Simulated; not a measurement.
# TiSeS: compression at zero temperature

Aim: relax TiSeS at pressures from -3 to 8 GPa within the symmetry of the start, and follow volume, cell shape and gap.

Method: DFT PBEsol, scalar-relativistic, plane waves, PAW.

2 further runs of the same task are left out: 2 set aside as unsound or not needed.

### Step 1. The system as given

It takes space group P3m1 (No. 156, trigonal). Conventional cell: a = 3.407 Å, b = 3.407 Å, c = 5.877 Å, α = 90.00°, β = 90.00°, γ = 120.00°. Around Ti (site symmetry 3m) lie 3 S at 2.39 Å and 3 Se at 2.55 Å. Se (site symmetry 3m) is surrounded by 3 Ti at 2.55 Å. Around S (site symmetry 3m) lie 3 Ti at 2.39 Å.

Coordinates:

```cif
data_structure
_symmetry_space_group_name_H-M 'P 1'
_symmetry_Int_Tables_number 1
_cell_length_a 3.4072
_cell_length_b 3.4072
_cell_length_c 5.8768
_cell_angle_alpha 90.000
_cell_angle_beta 90.000
_cell_angle_gamma 120.000
_cell_volume 59.08
loop_
_atom_site_label
_atom_site_type_symbol
_atom_site_fract_x
_atom_site_fract_y
_atom_site_fract_z
_atom_site_occupancy
Ti1 Ti 0.33333 0.66667 0.98492 1
Se1 Se 0.66667 0.33333 0.26064 1
S1 S 0.00000 0.00000 0.75444 1
```

It goes back to an entry of the Materials Project, which need not be the stable form.

This cell was relaxed beforehand with the same method: volume 19.69 Å³/atom, gap on the mesh none (metal).

### Step 2. Relaxing at -3 GPa

input.yaml reads:

```yaml
crystal:
  lattice:
    - [3.4394650947, 0.0, 0.0]
    - [-1.7197325473, 2.9786641474, 0.0]
    - [0.0, 0.0, 5.9324866185]
  atoms:
    - { symbol: Ti, position: [0.3333333333, 0.6666666667, 0.9849207111] }
    - { symbol: Se, position: [0.6666666667, 0.3333333333, 0.2606429296] }
    - { symbol: S, position: [0.0, 0.0, 0.7544373493] }
basis:
  ecutwfc: 420
kpoints:
  mp_grid: { grid: [15, 15, 8] }
hamiltonian:
  xc: pbesol
scf:
  occupations: { method: gaussian, width: 0.1 }
output:
  forces: true
  stress: true
  eigenvalues: true
relax:
  adjacent_minimum: "off"
  f_tol: 0.008
  max_steps: 50
  cell: { stress_tol: 0.08, p_target: -3.0 }
```

The log of the run:

```text
Warning: RAYON_NUM_THREADS=1 ignored (pool sized by the plan → 1); use --threads N
Engine: dft, x86_64-unknown-linux-gnu
Pseudopotentials: kind: paw
Pseudopotential: Ti, paw, valence charge 12, recommended cutoff 420 eV (normal), Ti.paw
Pseudopotential: Se, paw, valence charge 16, recommended cutoff 420 eV (normal), Se.paw
Pseudopotential: S, paw, valence charge 6, recommended cutoff 420 eV (normal), S.paw
Functional definition: PBEsol
  exchange = pbesol_x
  correlation = pbesol_c
Crystal: 3 atoms, lattice volume = 60.778 Å³
Basis set: ecut = 420 eV, 1159 PW (Γ), exchange–correlation on 48×48×80 points (8 copies of the dense FFT grid, shifted against one another)
Bands: 21, of which v1, the nominal top of the filled ones, is band 17 counted from 1 (16 counted from 0)
Symmetry: 6 space group operations
Space group: P3m1 (ITA 156), of the structure as read, at distance tolerance 3.9e-5 Å
k-points: 192 of 1800 (time reversal used)
Non-local potential: Ti, projectors of the file, l = 0: 3, l = 1: 2, l = 2: 3, l = 3: 1
Non-local potential: Se, projectors of the file, l = 0: 2, l = 1: 2, l = 2: 3, l = 3: 1
Non-local potential: S, projectors of the file, l = 0: 2, l = 1: 2, l = 2: 2
PAW form: soft (Blöchl's): semilocal exchange-correlation on the pseudo side does not see the compensation charge
PAW frozen core: Ti, regenerated for the run's functional, and the local potential with it (the file was generated under x = pbe(κ = 0.804, μ = 0.2195149727645171), c = pbe(β = 0.06672455060314922))
PAW frozen core: Se, regenerated for the run's functional, and the local potential with it (the file was generated under x = pbe(κ = 0.804, μ = 0.2195149727645171), c = pbe(β = 0.06672455060314922))
PAW frozen core: S, regenerated for the run's functional, and the local potential with it (the file was generated under x = pbe(κ = 0.804, μ = 0.2195149727645171), c = pbe(β = 0.06672455060314922))
PAW one-centre angular grid: Ti, 590 points (default); XC on 64 Gauss nodes
PAW one-centre angular grid: Se, 590 points (default); XC on 64 Gauss nodes
PAW one-centre angular grid: S, 110 points (default); XC on 64 Gauss nodes
Initial density: superposition of atomic densities (neutral atoms: chi_scale 0, normalization atom), corrected by the library's trained network
Initial wavefunctions: pseudopotential atomic-orbital guess
Functional: x = pbesol(κ = 0.804, μ = 0.12345679012345678), c = pbesol(β = 0.046)
SCF iter   1: F=—  HF=-8786.756973 eV  |F-HF|=—  |Δ(HF+E_count)|=         —  Δρ=5.25e-3  dr2=3.19e-2  ethr=1.77e-3  ⟨swp⟩=5.0  Hψ=17450  notcnv=0
preconditioner: auto → LDOS  [metal: Δε(μ)=0.005 eV  Ē_g=6.975 eV  σ=0.100 eV  W_gap=0.03  n_scr=22 (ndim 8)  ℏωp=19.1 eV  f_vac=0.019  D(μ)=0.71/eV (n_scr^D=2)  β→1.0]
SCF iter   2: F=—  HF=-8786.756885 eV  |F-HF|=—  |Δ(HF+E_count)|=   8.80e-5  Δρ=5.23e-3  dr2=3.77e-2  ethr=9.38e-5  ⟨swp⟩=2.1  Hψ=8177  notcnv=0
SCF iter   3: F=—  HF=-8786.750538 eV  |F-HF|=—  |Δ(HF+E_count)|=   6.35e-3  Δρ=1.79e-3  dr2=4.88e-3  ethr=9.38e-5  ⟨swp⟩=2.0  Hψ=5867  notcnv=0
SCF iter   4: F=—  HF=-8786.749943 eV  |F-HF|=—  |Δ(HF+E_count)|=   5.96e-4  Δρ=2.09e-4  dr2=7.09e-5  ethr=1.43e-5  ⟨swp⟩=2.0  Hψ=4736  notcnv=0
SCF iter   5: F=—  HF=-8786.749932 eV  |F-HF|=—  |Δ(HF+E_count)|=   1.07e-5  Δρ=4.79e-5  dr2=1.55e-6  ethr=2.09e-7  ⟨swp⟩=2.0  Hψ=5205  notcnv=0
SCF iter   6: F=-8786.749932 eV  HF=-8786.749932 eV  |F-HF|=2.88e-8  |Δ(HF+E_count)|=   5.08e-7  Δρ=1.13e-5  dr2=4.32e-8  ethr=2.94e-10  ⟨swp⟩=3.0  Hψ=16680  notcnv=0
SCF 1 converged in 6 iterations: F = -8786.749932 eV  dr2 = 4.32e-8
relax step   1: F+E_penalty+E_count = -8786.74993163 eV  Δ(F+E_penalty+E_count) = +0.000e0 eV  max|allowed force component| = 3.086e-1 eV/Å  Δτ_max = 0.0000 Å  P = -2.571 GPa  Ω = 60.778 Å³  (6 SCF iters, dr2 threshold 1.00e-7 eV, accepted)
Crystal: 3 atoms, lattice volume = 66.222 Å³
Basis set: ecut = 420 eV, 1287 PW (Γ), exchange–correlation on 48×48×80 points (8 copies of the dense FFT grid, shifted against one another)
Initial density: handed on by an earlier stage of this run
Initial wavefunctions: those handed on with the density
iter 1 solved again at ethr=1.25e-3 eV; its pass at ethr=3.10e-3 eV (dr2=4.26e-1 eV) is discarded
SCF iter   1: F=—  HF=-8786.771429 eV  |F-HF|=—  |Δ(HF+E_count)|=         —  Δρ=1.55e-2  dr2=4.24e-1  ethr=1.25e-3  ⟨swp⟩=1.0  Hψ=24150  notcnv=0
preconditioner: auto → Resta (q_TF=auto, 2.441 Å⁻¹)  ε∞=7.8  [insulator: Δε(μ)=0.221 eV  Ē_g=7.004 eV  σ=0.100 eV  W_gap=0.52  n_scr=22 (ndim 8)  ℏωp=18.3 eV  f_vac=0.101  D(μ)=0.33/eV (n_scr^D=0)  ε∞_Penn≈7.8]
SCF iter   2: F=—  HF=-8786.719864 eV  |F-HF|=—  |Δ(HF+E_count)|=   5.16e-2  Δρ=1.23e-2  dr2=1.26e-1  ethr=1.25e-3  ⟨swp⟩=2.6  Hψ=5728  notcnv=0
preconditioner: auto → LDOS  [metal: Δε(μ)=0.017 eV  Ē_g=6.755 eV  σ=0.100 eV  W_gap=0.09  n_scr=22 (ndim 8)  ℏωp=18.3 eV  f_vac=0.103  D(μ)=0.39/eV (n_scr^D=2)  β→1.0]
SCF iter   3: F=—  HF=-8786.695582 eV  |F-HF|=—  |Δ(HF+E_count)|=   2.43e-2  Δρ=2.51e-3  dr2=4.42e-3  ethr=3.70e-4  ⟨swp⟩=2.2  Hψ=6314  notcnv=0
SCF iter   4: F=—  HF=-8786.695621 eV  |F-HF|=—  |Δ(HF+E_count)|=   3.93e-5  Δρ=1.02e-3  dr2=8.26e-4  ethr=1.30e-5  ⟨swp⟩=2.0  Hψ=7064  notcnv=0
SCF iter   5: F=—  HF=-8786.695880 eV  |F-HF|=—  |Δ(HF+E_count)|=   2.59e-4  Δρ=6.23e-4  dr2=5.60e-4  ethr=2.43e-6  ⟨swp⟩=2.0  Hψ=6934  notcnv=0
SCF iter   6: F=—  HF=-8786.695839 eV  |F-HF|=—  |Δ(HF+E_count)|=   4.07e-5  Δρ=1.80e-4  dr2=4.10e-5  ethr=1.65e-6  ⟨swp⟩=2.0  Hψ=5190  notcnv=0
SCF iter   7: F=—  HF=-8786.695778 eV  |F-HF|=—  |Δ(HF+E_count)|=   6.13e-5  Δρ=4.58e-5  dr2=1.38e-6  ethr=1.21e-7  ⟨swp⟩=2.1  Hψ=5655  notcnv=0
SCF iter   8: F=-8786.695778 eV  HF=-8786.695778 eV  |F-HF|=2.23e-9  |Δ(HF+E_count)|=   3.16e-7  Δρ=1.14e-5  dr2=3.47e-8  ethr=8.82e-10  ⟨swp⟩=5.7  Hψ=18590  notcnv=0
SCF 2 converged in 8 iterations: F = -8786.695778 eV  dr2 = 3.47e-8
relax step   2: F+E_penalty+E_count = -8786.69577828 eV  Δ(F+E_penalty+E_count) = +5.415e-2 eV  max|allowed force component| = 3.986e-1 eV/Å  Δτ_max = 0.1516 Å  P = -1.390 GPa  Ω = 66.222 Å³  energy of the carried Pulay correction = -4.072e-4 eV  (8 SCF iters, dr2 threshold 3.00e-7 eV, accepted)
Crystal: 3 atoms, lattice volume = 68.920 Å³
Basis set: ecut = 420 eV, 1323 PW (Γ), exchange–correlation on 48×48×80 points (8 copies of the dense FFT grid, shifted against one another)
iter 1 solved again at ethr=1.15e-4 eV; its pass at ethr=3.10e-3 eV (dr2=3.90e-2 eV) is discarded
SCF iter   1: F=—  HF=-8786.700298 eV  |F-HF|=—  |Δ(HF+E_count)|=         —  Δρ=4.95e-3  dr2=3.80e-2  ethr=1.15e-4  ⟨swp⟩=2.0  Hψ=25140  notcnv=0
preconditioner: auto → LDOS  [metal: Δε(μ)=0.011 eV  Ē_g=6.887 eV  σ=0.100 eV  W_gap=0.06  n_scr=22 (ndim 8)  ℏωp=17.9 eV  f_vac=0.142  D(μ)=0.37/eV (n_scr^D=2)  β→1.0]
SCF iter   2: F=—  HF=-8786.733235 eV  |F-HF|=—  |Δ(HF+E_count)|=   3.29e-2  Δρ=1.19e-2  dr2=3.16e-1  ethr=1.12e-4  ⟨swp⟩=2.8  Hψ=8190  notcnv=0  recentre
SCF iter   3: F=—  HF=-8786.694132 eV  |F-HF|=—  |Δ(HF+E_count)|=   3.91e-2  Δρ=2.69e-3  dr2=1.10e-2  ethr=1.12e-4  ⟨swp⟩=3.1  Hψ=8914  notcnv=0
SCF iter   4: F=—  HF=-8786.692725 eV  |F-HF|=—  |Δ(HF+E_count)|=   1.41e-3  Δρ=4.32e-4  dr2=6.82e-5  ethr=3.23e-5  ⟨swp⟩=1.6  Hψ=5110  notcnv=0
SCF iter   5: F=—  HF=-8786.692536 eV  |F-HF|=—  |Δ(HF+E_count)|=   1.89e-4  Δρ=1.08e-4  dr2=6.03e-6  ethr=2.01e-7  ⟨swp⟩=2.0  Hψ=7274  notcnv=0
SCF iter   6: F=—  HF=-8786.692540 eV  |F-HF|=—  |Δ(HF+E_count)|=   3.41e-6  Δρ=3.23e-5  dr2=1.75e-6  ethr=1.77e-8  ⟨swp⟩=2.0  Hψ=5615  notcnv=0
SCF iter   7: F=-8786.692539 eV  HF=-8786.692539 eV  |F-HF|=1.11e-7  |Δ(HF+E_count)|=   2.31e-7  Δρ=1.04e-5  dr2=1.43e-7  ethr=8.82e-10  ⟨swp⟩=3.8  Hψ=17947  notcnv=0
SCF 3 converged in 7 iterations: F = -8786.692539 eV  dr2 = 1.43e-7
relax step   3: F+E_penalty+E_count = -8786.69253922 eV  Δ(F+E_penalty+E_count) = +3.239e-3 eV  max|allowed force component| = 1.804e-1 eV/Å  Δτ_max = 0.0453 Å  P = -1.835 GPa  Ω = 68.920 Å³  energy of the carried Pulay correction = -5.964e-4 eV  (7 SCF iters, dr2 threshold 3.00e-7 eV, accepted)
[... from here on, the SCF cycles and remarks between the steps are left out ...]
relax step   4: F+E_penalty+E_count = -8786.67864883 eV  Δ(F+E_penalty+E_count) = +1.389e-2 eV  max|allowed force component| = 9.769e-3 eV/Å  Δτ_max = 0.0449 Å  P = -2.305 GPa  Ω = 71.765 Å³  energy of the carried Pulay correction = -7.877e-4 eV  (7 SCF iters, dr2 threshold 3.00e-7 eV, accepted)
relax step   5: F+E_penalty+E_count = -8786.64979394 eV  Δ(F+E_penalty+E_count) = +2.885e-2 eV  max|allowed force component| = 5.263e-2 eV/Å  Δτ_max = 0.0584 Å  P = -2.334 GPa  Ω = 74.946 Å³  energy of the carried Pulay correction = -9.921e-4 eV  (8 SCF iters, dr2 threshold 3.00e-7 eV, accepted)
relax step   6: F+E_penalty+E_count = -8786.60142640 eV  Δ(F+E_penalty+E_count) = +4.837e-2 eV  max|allowed force component| = 3.889e-2 eV/Å  Δτ_max = 0.0478 Å  P = -3.176 GPa  Ω = 78.257 Å³  energy of the carried Pulay correction = -1.195e-3 eV  (8 SCF iters, dr2 threshold 3.00e-7 eV, accepted)
relax step   7: F+E_penalty+E_count = -8786.60500664 eV  Δ(F+E_penalty+E_count) = -3.580e-3 eV  max|allowed force component| = 3.355e-3 eV/Å  Δτ_max = 0.0013 Å  P = -3.014 GPa  Ω = 78.076 Å³  energy of the carried Pulay correction = -1.184e-3 eV  (5 SCF iters, dr2 threshold 1.07e-7 eV, accepted)
relax step   8: F+E_penalty+E_count = -8786.67007577 eV  Δ(F+E_penalty+E_count) = -6.507e-2 eV  max|allowed force component| = 3.376e-3 eV/Å  Δτ_max = 0.0000 Å  P = -1.856 GPa  Ω = 78.076 Å³  stress off target by 2.79e0 GPa  SCF on the basis re-selected at this cell (its energy is not comparable with the rows above)  (9 SCF iters)
relax step   9: F+E_penalty+E_count = -8786.66308187 eV  Δ(F+E_penalty+E_count) = +6.994e-3 eV  max|allowed force component| = 6.426e-3 eV/Å  Δτ_max = 0.0489 Å  P = -1.820 GPa  Ω = 81.447 Å³  energy of the carried Pulay correction = -1.937e-4 eV  (7 SCF iters, dr2 threshold 3.00e-7 eV, accepted)
relax step  10: F+E_penalty+E_count = -8786.65467753 eV  Δ(F+E_penalty+E_count) = +8.404e-3 eV  max|allowed force component| = 1.129e-1 eV/Å  Δτ_max = 0.0499 Å  P = -1.540 GPa  Ω = 84.766 Å³  energy of the carried Pulay correction = -3.765e-4 eV  (8 SCF iters, dr2 threshold 3.00e-7 eV, accepted)
Crystal: 3 atoms, lattice volume = 87.883 Å³
Basis set: ecut = 420 eV, 1701 PW (Γ), exchange–correlation on 48×48×100 points (8 copies of the dense FFT grid, shifted against one another)
iter 1 solved again at ethr=1.23e-4 eV; its pass at ethr=3.10e-3 eV (dr2=4.19e-2 eV) is discarded
SCF iter   1: F=—  HF=-8786.655508 eV  |F-HF|=—  |Δ(HF+E_count)|=         —  Δρ=3.67e-3  dr2=4.11e-2  ethr=1.23e-4  ⟨swp⟩=1.6  Hψ=24886  notcnv=0
preconditioner: auto → LDOS  [insulator: Δε(μ)=0.188 eV  Ē_g=6.810 eV  σ=0.100 eV  W_gap=0.70  n_scr=24 (ndim 8)  ℏωp=15.8 eV  f_vac=0.306  D(μ)=0.43/eV (n_scr^D=2)  ε∞_Penn≈6.4  β→1.0]
SCF iter   2: F=—  HF=-8786.697967 eV  |F-HF|=—  |Δ(HF+E_count)|=   4.25e-2  Δρ=1.19e-2  dr2=4.30e-1  ethr=1.21e-4  ⟨swp⟩=3.5  Hψ=9603  notcnv=0  recentre
SCF iter   3: F=—  HF=-8786.649470 eV  |F-HF|=—  |Δ(HF+E_count)|=   4.85e-2  Δρ=1.90e-3  dr2=8.95e-3  ethr=1.21e-4  ⟨swp⟩=2.3  Hψ=7461  notcnv=0
SCF iter   4: F=—  HF=-8786.648436 eV  |F-HF|=—  |Δ(HF+E_count)|=   1.03e-3  Δρ=3.25e-4  dr2=6.54e-5  ethr=2.63e-5  ⟨swp⟩=1.8  Hψ=4849  notcnv=0
SCF iter   5: F=—  HF=-8786.648201 eV  |F-HF|=—  |Δ(HF+E_count)|=   2.35e-4  Δρ=8.82e-5  dr2=1.16e-5  ethr=1.92e-7  ⟨swp⟩=2.0  Hψ=6966  notcnv=0
SCF iter   6: F=—  HF=-8786.648200 eV  |F-HF|=—  |Δ(HF+E_count)|=   5.31e-7  Δρ=2.66e-5  dr2=1.83e-6  ethr=3.42e-8  ⟨swp⟩=2.0  Hψ=6930  notcnv=0
SCF iter   7: F=-8786.648200 eV  HF=-8786.648200 eV  |F-HF|=1.02e-7  |Δ(HF+E_count)|=   2.03e-7  Δρ=7.90e-6  dr2=1.28e-7  ethr=8.82e-10  ⟨swp⟩=6.1  Hψ=20186  notcnv=0
SCF 11 converged in 7 iterations: F = -8786.648200 eV  dr2 = 1.28e-7
relax step  11: F+E_penalty+E_count = -8786.64819999 eV  Δ(F+E_penalty+E_count) = +6.478e-3 eV  max|allowed force component| = 2.026e-1 eV/Å  Δτ_max = 0.0227 Å  P = -2.436 GPa  Ω = 87.883 Å³  energy of the carried Pulay correction = -5.415e-4 eV  (7 SCF iters, dr2 threshold 3.00e-7 eV, accepted)
Crystal: 3 atoms, lattice volume = 91.290 Å³
Basis set: ecut = 420 eV, 1799 PW (Γ), exchange–correlation on 48×48×100 points (8 copies of the dense FFT grid, shifted against one another)
iter 1 solved again at ethr=1.85e-4 eV; its pass at ethr=3.10e-3 eV (dr2=6.27e-2 eV) is discarded
SCF iter   1: F=—  HF=-8786.648781 eV  |F-HF|=—  |Δ(HF+E_count)|=         —  Δρ=4.70e-3  dr2=6.20e-2  ethr=1.85e-4  ⟨swp⟩=1.4  Hψ=24992  notcnv=0
preconditioner: auto → LDOS  [insulator: Δε(μ)=0.213 eV  Ē_g=6.803 eV  σ=0.100 eV  W_gap=0.73  n_scr=24 (ndim 8)  ℏωp=15.5 eV  f_vac=0.328  D(μ)=0.41/eV (n_scr^D=2)  ε∞_Penn≈6.2  β→1.0]
SCF iter   2: F=—  HF=-8786.721958 eV  |F-HF|=—  |Δ(HF+E_count)|=   7.32e-2  Δρ=1.49e-2  dr2=7.43e-1  ethr=1.82e-4  ⟨swp⟩=3.1  Hψ=8605  notcnv=0  recentre
SCF iter   3: F=—  HF=-8786.639013 eV  |F-HF|=—  |Δ(HF+E_count)|=   8.29e-2  Δρ=2.58e-3  dr2=1.59e-2  ethr=1.82e-4  ⟨swp⟩=3.7  Hψ=10501  notcnv=0
SCF iter   4: F=—  HF=-8786.636782 eV  |F-HF|=—  |Δ(HF+E_count)|=   2.23e-3  Δρ=3.96e-4  dr2=8.94e-5  ethr=4.69e-5  ⟨swp⟩=2.0  Hψ=4630  notcnv=0
SCF iter   5: F=—  HF=-8786.636851 eV  |F-HF|=—  |Δ(HF+E_count)|=   6.84e-5  Δρ=1.21e-4  dr2=1.95e-5  ethr=2.63e-7  ⟨swp⟩=2.0  Hψ=7330  notcnv=0
SCF iter   6: F=—  HF=-8786.636851 eV  |F-HF|=—  |Δ(HF+E_count)|=   1.77e-7  Δρ=3.56e-5  dr2=2.34e-6  ethr=5.73e-8  ⟨swp⟩=2.3  Hψ=6082  notcnv=0
SCF iter   7: F=—  HF=-8786.636851 eV  |F-HF|=—  |Δ(HF+E_count)|=   1.84e-7  Δρ=1.83e-5  dr2=6.50e-7  ethr=6.89e-9  ⟨swp⟩=2.0  Hψ=6443  notcnv=0
Step cancelled. What follows is not a result of the run: it is the report of the last solve that finished, which converged after 7 SCF iterations.
Free energy (F): -8786.648200 eV
Harris-Foulkes:  -8786.648200 eV  (|F-HF|=1.02e-7)
Internal energy: -8786.645959 eV  (E = F + TS)
E sigma→0 (E₀):  -8786.647079 eV
Entropy (-TS):   -0.002241 eV (-0.747 meV/atom)
Fermi energy:    4.447047 eV
--- Per-component energies (eV) ---
  E_band       = -722.539378
  E_kinetic    = 495.787854
  E_local      = -6559.934268  (includes V_loc(G=0)·N_el)
  E_nonlocal   = -556.649549
  E_hartree    = 3080.402953
  E_xc         = -296.200074
  E_vxc        = -306.949511  (∫ρ·V_xc dr)
  E_paw        = -3473.215393  (= ΣΔE_a)
  E_vpaw       = 44.405068  (= ΣTr[D̂ρ^β])
  E_aug_tail   = 0.000129  (compensation charges beyond the density's cutoff)
  E_ewald      = -1478.047395
  E_core_change = 1.209784  (= ΣΔE_core)
  E_smearing   = -0.002241  (= −TS)
  E_closure    = 0.000000  (closes the sum)
  Σ components = -8786.648200   (vs F -8786.648200, Δ=0.00e0)
--- Forces (eV/Å), atoms counted from 1 ---
  atom   1  Ti    -0.00000000    -0.00000000     0.10335275
  atom   2  Se     0.00000000    -0.00000000    -0.20243564
  atom   3  S     -0.00000000    -0.00000000     0.09949438
  max |Σ_I F_I| component: 4.11e-4 eV/Å
--- Stress (GPa, compression-positive) ---
       -3.120713      -0.000000      -0.000000
       -0.000000      -3.120713      -0.000000
       -0.000000      -0.000000      -1.090950
  P = ⅓ Tr σ = -2.4441 GPa (-24.441 kbar)
--- Band table (eV; the first three rows and the last of 192) ---
  k-point 0: bands = ["-53.0509", "-42.7432", "-42.7432", "-42.7112", "-42.7112", "-42.6969", "-29.3793", "-29.3600", "-29.3600", "-9.2147", "-8.0915", "-0.1743", "1.5778", "1.5778", "3.0874", "4.6925", "4.6925", "4.7795", "4.7795", "5.4311", "7.9709"]
  k-point 1: bands = ["-53.0509", "-42.7432", "-42.7432", "-42.7112", "-42.7112", "-42.6969", "-29.3791", "-29.3600", "-29.3600", "-9.2143", "-8.0922", "-0.1662", "1.5778", "1.5778", "3.0592", "4.6924", "4.6924", "4.7794", "4.7794", "5.4448", "7.9713"]
  k-point 2: bands = ["-53.0509", "-42.7432", "-42.7432", "-42.7112", "-42.7112", "-42.6969", "-29.3791", "-29.3600", "-29.3600", "-9.2133", "-8.0938", "-0.1463", "1.5779", "1.5779", "2.9924", "4.6921", "4.6921", "4.7794", "4.7794", "5.4741", "7.9722"]
  k-point 191: bands = ["-53.0416", "-42.7421", "-42.7421", "-42.7118", "-42.7114", "-42.6958", "-29.4311", "-29.4265", "-29.3562", "-7.7198", "-7.5206", "0.1044", "0.3435", "0.4419", "1.7335", "2.0486", "2.1569", "5.3523", "5.7228", "5.9073", "7.2442"]
End of that report.
Error: SIGTERM received: cancelled by the caller after 7 completed SCF iterations
```

It took 4.9 min on 1 thread of an x86-64 CPU, shared host.

Time ran out before the run ended; nothing from it is used below.

(Continued in part 2 of 3.)
